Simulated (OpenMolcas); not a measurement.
# C2H5AlO (SMILES [CH3][Al]1[CH2][O]1): a chain of runs, part 3 of 3

OpenMolcas 26.06.

### Step 6. An energy scan at MC-PDFT[tPBE](2,2)/ANO-R1 (sfX2C, RICD fitting) (run 5)

The input, step5.input:

```
>>> EXPORT MOLCAS_PRINT=2
>>> COPY $CurrDir/step2.RasOrb $Project.RasOrb
>>> ForEach K in (1, 2, 3, 4, 5, 6, 7, 8, 9)
&GATEWAY
COORD = $CurrDir/point$K.xyz
BASIS = ANO-R1
GROUP = NoSym
RICD
&SEWARD
&RASSCF
FILEORB = $Project.RasOrb
SPIN = 1
NACTEL = 2 0 0
INACTIVE = 18
RAS2 = 2
ORBLISTING = Nothing
ORBAPPEAR = Compact
&MCPDFT
KSDFT = T:PBE
>>> EndDo
```

Started as:

```sh
$ export MOLCAS_MEM=1860
$ pymolcas step5.input > step5.log
```

The program printed:

```text
--- Start Module: gateway ---

                                              &GATEWAY

                       available to each process: 1.9 GB of memory, 1 thread

++    Symmetry information:
      ---------------------

                    Character Table for C1

                             E
                    a        1  x, y, xy, Rz, z, xz, Ry, yz, Rx, I
--

++    Basis set information:
      ----------------------

      Basis set label: C.ANO-R...3S2P1D.

      Electronic valence basis set:
      ------------------
      Associated Effective Charge   6.000000 au
      Associated Actual Charge      6.000000 au
      Nuclear Model: Finite nucleus - Gaussian distribution
        Gaussian exponent, Xi/bohr**(-2):  6.80775E+08

      Shell  nPrim  nBasis  Cartesian Spherical Contaminant
         s      12       3        X
         p       7       2        X
         d       3       1                 X

      Basis set label: AL.ANO-R...4S3P1D.

      Electronic valence basis set:
      ------------------
      Associated Effective Charge  13.000000 au
      Associated Actual Charge     13.000000 au
      Nuclear Model: Finite nucleus - Gaussian distribution
        Gaussian exponent, Xi/bohr**(-2):  4.43360E+08

      Shell  nPrim  nBasis  Cartesian Spherical Contaminant
         s      16       4        X
         p      11       3        X
         d       7       1                 X

      Basis set label: C.ANO-R...3S2P1D.

      Electronic valence basis set:
      ------------------
      Associated Effective Charge   6.000000 au
      Associated Actual Charge      6.000000 au
      Nuclear Model: Finite nucleus - Gaussian distribution
        Gaussian exponent, Xi/bohr**(-2):  6.80775E+08

      Shell  nPrim  nBasis  Cartesian Spherical Contaminant
         s      12       3        X
         p       7       2        X
         d       3       1                 X

      Basis set label: O.ANO-R...3S2P1D.

      Electronic valence basis set:
      ------------------
      Associated Effective Charge   8.000000 au
      Associated Actual Charge      8.000000 au
      Nuclear Model: Finite nucleus - Gaussian distribution
        Gaussian exponent, Xi/bohr**(-2):  5.86314E+08

      Shell  nPrim  nBasis  Cartesian Spherical Contaminant
         s      13       3        X
         p       8       2        X
         d       4       1                 X

      Basis set label: H.ANO-R...2S1P.

      Electronic valence basis set:
      ------------------
      Associated Effective Charge   1.000000 au
      Associated Actual Charge      1.000000 au
      Nuclear Model: Finite nucleus - Gaussian distribution
        Gaussian exponent, Xi/bohr**(-2):  2.12482E+09

      Shell  nPrim  nBasis  Cartesian Spherical Contaminant
         s       7       2        X
         p       4       1        X
--

++    Molecular structure info:
      -------------------------

                    ************************************************
                    **** Cartesian Coordinates / bohr, angstrom ****
                    ************************************************

     Center  Label                x              y              z                     x              y              z
        1      C1              -1.133762       2.542884      -2.192885             -0.599961       1.345636      -1.160425
        2      AL2              0.230998      -0.096875      -0.065621              0.122239      -0.051264      -0.034725
        3      C3               1.416612      -2.371160       2.400661              0.749639      -1.254764       1.270375
[... 5 lines of this table left out ...]
        9      H9               3.258151      -2.214691       3.314343              1.724139      -1.171964       1.753875

                    ***************************************
                    *    InterNuclear Distances / bohr    *
                    ***************************************

               1 C1            2 AL2           3 C3            4 O4            5 H5            6 H6
    1 C1       0.000000
    2 AL2      3.654607        0.000000
    3 C3       7.193949        3.558174        0.000000
    4 O4       6.459104        3.226019        2.812493        0.000000
[... 4 lines of this table left out ...]
    9 H9       8.500175        5.007290        2.061689        4.072240        9.166796        9.211989

               7 H7            8 H8            9 H9
    7 H7       0.000000
    8 H8       9.122244        0.000000
    9 H9       9.778967        3.392843        0.000000

                    *******************************************
                    *    InterNuclear Distances / angstrom    *
                    *******************************************

               1 C1            2 AL2           3 C3            4 O4            5 H5            6 H6
    1 C1       0.000000
    2 AL2      1.933935        0.000000
    3 C3       3.806874        1.882904        0.000000
    4 O4       3.418010        1.707136        1.488307        0.000000
[... 4 lines of this table left out ...]
    9 H9       4.498099        2.649744        1.090999        2.154937        4.850860        4.874775

               7 H7            8 H8            9 H9
    7 H7       0.000000
    8 H8       4.827283        0.000000
    9 H9       5.174807        1.795415        0.000000

[... 148 lines left out ...]
      Convergence after 11 iterations
[... 12 lines left out ...]
      conf/sym  11     Coeff  Weight
[... 14 lines left out ...]
      RASSCF energy for state  1                   -395.93712962
[... 42 lines left out ...]
      Dipole Moment (debye):
[... 111 lines left out ...]
      Wave function energy weight                0.00
[... 278 lines left out ...]
      Nuclear repulsion energy =  145.50112407
[... 89 lines left out ...]
      printout of CI-coefficients larger than  0.05 for root  1
[... 9 lines left out ...]
      *                                                    Final results                                                     *
[... 19 lines left out ...]
::    RASSCF root number  1 Total energy:   -395.94839826
[... 85 lines left out ...]
      Spin density orbitals for root   1 are written to the SPDORB.1 file
[... 117 lines left out ...]
      Total MCPDFT energy for state   1                                  -397.04460665
[... 294 lines left out ...]
      Convergence after 11 iterations
[... 12 lines left out ...]
      conf/sym  11     Coeff  Weight
[... 14 lines left out ...]
      RASSCF energy for state  1                   -395.94421305
[... 42 lines left out ...]
      Dipole Moment (debye):
[... 111 lines left out ...]
      Wave function energy weight                0.00
[... 277 lines left out ...]
      Nuclear repulsion energy =  144.58637396
[... 89 lines left out ...]
      printout of CI-coefficients larger than  0.05 for root  1
[... 9 lines left out ...]
      *                                                    Final results                                                     *
[... 19 lines left out ...]
::    RASSCF root number  1 Total energy:   -395.92426677
[... 85 lines left out ...]
      Spin density orbitals for root   1 are written to the SPDORB.1 file
[... 117 lines left out ...]
      Total MCPDFT energy for state   1                                  -397.01867195
[... 294 lines left out ...]
      Convergence after 12 iterations
[... 12 lines left out ...]
      conf/sym  11     Coeff  Weight
[... 14 lines left out ...]
      RASSCF energy for state  1                   -395.89020294
[... 42 lines left out ...]
      Dipole Moment (debye):
[... 111 lines left out ...]
      Wave function energy weight                0.00
[... 275 lines left out ...]
      Nuclear repulsion energy =  143.43716833
[... 89 lines left out ...]
      printout of CI-coefficients larger than  0.05 for root  1
[... 9 lines left out ...]
      *                                                    Final results                                                     *
[... 19 lines left out ...]
::    RASSCF root number  1 Total energy:   -395.85160607
[... 85 lines left out ...]
      Spin density orbitals for root   1 are written to the SPDORB.1 file
[... 117 lines left out ...]
      Total MCPDFT energy for state   1                                  -396.93919986
[... 292 lines left out ...]
      Convergence after 12 iterations
[... 12 lines left out ...]
      conf/sym  11     Coeff  Weight
[... 14 lines left out ...]
      RASSCF energy for state  1                   -395.81879032
[... 42 lines left out ...]
      Dipole Moment (debye):
[... 111 lines left out ...]
      Wave function energy weight                0.00
[... 275 lines left out ...]
      Nuclear repulsion energy =  142.26653830
[... 89 lines left out ...]
      printout of CI-coefficients larger than  0.05 for root  1
[... 9 lines left out ...]
      *                                                    Final results                                                     *
[... 19 lines left out ...]
::    RASSCF root number  1 Total energy:   -395.79622952
[... 85 lines left out ...]
      Spin density orbitals for root   1 are written to the SPDORB.1 file
[... 117 lines left out ...]
      Total MCPDFT energy for state   1                                  -396.87152851
[... 292 lines left out ...]
      Convergence after 12 iterations
[... 12 lines left out ...]
      conf/sym  11     Coeff  Weight
[... 14 lines left out ...]
      RASSCF energy for state  1                   -395.78630399
[... 42 lines left out ...]
      Dipole Moment (debye):
[... 22 lines left out ...]
                   C1       AL2      C3       O4       H5       H6       H7       H8       H9
      Nuclear      6.0000  13.0000   6.0000   8.0000   1.0000   1.0000   1.0000   1.0000   1.0000
      Electronic  -6.7195 -12.0982  -6.5530  -8.6238  -1.0124  -0.7384  -0.7422  -0.7564  -0.7561

      Total       -0.7195   0.9018  -0.5530  -0.6238  -0.0124   0.2616   0.2578   0.2436   0.2439
--

      Natural Bond Order analysis for root number:  1

++    Natural Bond Order analysis
      ---------------------------
      Based on LoProp computed density
      -------------------------------------------------------------------------------------
      Atom A       Atom B       Bond Order
      -------------------------------------------------------------------------------------
      NBO located      1.000 non-bonded electrons on atom C1
      NBO located      0.967 non-bonded electrons on atom C1
      NBO located      0.990 non-bonded electrons on atom AL2
      NBO located      1.000 non-bonded electrons on atom AL2
      NBO located      0.997 non-bonded electrons on atom AL2
      NBO located      0.999 non-bonded electrons on atom AL2
      NBO located      0.999 non-bonded electrons on atom AL2
      NBO located      0.999 non-bonded electrons on atom C3
      NBO located      0.938 non-bonded electrons on atom C3
      NBO located      0.999 non-bonded electrons on atom O4
      NBO located      0.914 non-bonded electrons on atom O4
      The remaining   10.506 electrons are to be considered as diffuse
--

--

      Average orbitals are written to the RASORB file
      Natural orbitals for root   1 are written to the RASORB.1 file
      Spin density orbitals for root   1 are written to the SPDORB.1 file

--- Stop Module: rasscf /rc=_RC_ALL_IS_WELL_ ---
--- Module rasscf spent 1 second ---

--- Start Module: mcpdft ---

                                              &MCPDFT

                       available to each process: 1.9 GB of memory, 1 thread

 ###############################################################################
 ###    WARNING: Deprecation warning: KSDF should be replaced                ###
 ###    with FUNC keyword                                                    ###
 ###############################################################################

++    Wave function specifications:
      -----------------------------

      Number of closed shell electrons          36
      Number of electrons in active shells       2
      Max number of holes in RAS1 space          0
      Max nr of electrons in RAS3 space          0
      Number of inactive orbitals               18
      Number of active orbitals                  2
      Number of secondary orbitals              65
      Spin quantum number                      0.0
      State symmetry                             1
      Number of CSFs                             3
      Number of RASSCF root(s) available         1
--

++    Orbital specifications:
      -----------------------

      Symmetry species                           1
                                                 a
      Frozen orbitals                            0
      Inactive orbitals                         18
      Active orbitals                            2
      RAS1 orbitals                              0
      RAS2 orbitals                              2
      RAS3 orbitals                              0
      Secondary orbitals                        65
      Deleted orbitals                           0
      Number of basis functions                 85
--

++    MCPDFT specifications:
      ----------------------

      Cholesky decomposition                     On
      Type of calculation                        MC-PDFT
      On-Top Functional                          T:PBE
      Exchange scaling factor                    1.00
      Correlation scaling factor                 1.00
      Wave function energy weight                0.00
--

      Numerical integration parameters
      --------------------------------
      Radial quadrature type:                         MHL
      Size of radial grid:                            75
      Lebedev angular grid:                           29
      Angular grid pruned with the crowding factor:  3.00E+00
                                 and fading factor:  6.00E+00
      Screening threshold for integral computation:   1.00E-11
      Radial quadrature accuracy:                     1.00E-25
      Maximum batch size:                             128
      AO values are stored on disk

++    DFT functional specifications:
      ------------------------------
      Using Libxc version: 6.2.2
      Please cite the following reference:
      S. Lehtola, C. Steigemann, M. J.T. Oliveira, and M. A.L. Marques.,  SoftwareX 7, 1–5 (2018) doi:10.1016/j.softx.2017.11.002

      * Perdew, Burke & Ernzerhof
        - J. P. Perdew, K. Burke, and M. Ernzerhof.,  Phys. Rev. Lett. 77, 3865 (1996) doi:10.1103/PhysRevLett.77.3865
        - J. P. Perdew, K. Burke, and M. Ernzerhof.,  Phys. Rev. Lett. 78, 1396 (1997) doi:10.1103/PhysRevLett.78.1396
      * Perdew, Burke & Ernzerhof
        - J. P. Perdew, K. Burke, and M. Ernzerhof.,  Phys. Rev. Lett. 77, 3865 (1996) doi:10.1103/PhysRevLett.77.3865
        - J. P. Perdew, K. Burke, and M. Ernzerhof.,  Phys. Rev. Lett. 78, 1396 (1997) doi:10.1103/PhysRevLett.78.1396
--
   File JOBOLD not found -- use JOBIPH.
      The MO-coefficients are taken from the file:
      JOBIPH
 Reference MC-SCF energies taken from JOBIPH

++    MC-PDFT RESULTS, STATE 0001
      ---------------------------

      MCSCF reference energy                                             -395.78630399

      Integrated total density:                                                 38.000
      Integrated alpha density before functional transformation:                19.000
      Integrated  beta density before functional transformation:                19.000
      Integrated alpha density  after functional transformation:                19.957
      Integrated  beta density  after functional transformation:                18.043
      Integrated alpha tau     before functional transformation:                 0.000
      Integrated  beta tau     before functional transformation:                 0.000
      Integrated alpha tau      after functional transformation:                 0.000
      Integrated  beta tau      after functional transformation:                 0.000
      NOTE:
      Densities after transformation are intermediate quantities
      and should not be interpreted as real spin densities

      Exchange energy scaling factor                                          1.000000
      Correlation energy scaling factor                                       1.000000

      Integrated alpha exchange energy                                      -19.584042
      Integrated beta  exchange energy                                      -18.857477
      Integrated  correlation   energy                                       -1.252212

      Nuclear Repulsion energy                                            141.57314982
      CASSCF contribution energy                                         -357.16499226
      On-top energy                                                       -39.69373129

      Total MCPDFT energy for state   1                                  -396.85872356
--

::    MCPDFT root number  1 Total energy:   -396.85872356

--- Stop Module: mcpdft /rc=_RC_ALL_IS_WELL_ ---

>>> END FOREACH

.##################.
.# Happy landing! #.
.##################.

    Timing: Wall=44.24 User=39.53 System=4.18
```

It took 45 s on 1 thread of Intel Xeon 6975P-C (Granite Rapids), shared host; peak memory 0.085 GiB.

The scan, from its lowest point:

| H5–C1 (Å) | energy (kJ/mol) |
| --- | --- |
| 0.984 | 27.9 |
| 1.093 | 0.0 |
| 1.202 | 12.6 |
| 1.366 | 68.1 |
| 1.585 | 163.9 |
| 1.858 | 276.7 |
| 2.186 | 378.8 |
| 2.624 | 454.4 |
| 3.279 | 488.0 |

### Step 7. Outcome

What follows sums up all 3 parts.

```
                                                   quantity          value
                             run 1, HF/ANO-R0: total energy  -395.31628 Eh
                            run 1, HF/ANO-R0: dipole moment         2.30 D
                              run 1, HF/ANO-R0: HOMO energy       -9.26 eV
                              run 1, HF/ANO-R0: LUMO energy        2.20 eV
                            run 1, HF/ANO-R0: HOMO–LUMO gap       11.45 eV
                    run 2, CASSCF(2,2)/ANO-R1: total energy  -395.94840 Eh
  run 2, CASSCF(2,2)/ANO-R1: dipole moment (CASSCF density)         3.84 D
       run 3, CASPT2(2,2)/ANO-R1: lowest energy of the scan  -396.47104 Eh
    run 4, SC-NEVPT2(2,2)/ANO-R1: lowest energy of the scan  -396.46839 Eh
run 5, MC-PDFT[tPBE](2,2)/ANO-R1: lowest energy of the scan  -397.04461 Eh
```

**Reading.** Mulliken charges (run 1, HF/ANO-R0) run from -1.10 on C1 to +1.11 on Al2. Mulliken charges (run 2, CASSCF(2,2)/ANO-R1) run from -0.70 on O4 to +1.10 on Al2; they depend strongly on the basis.
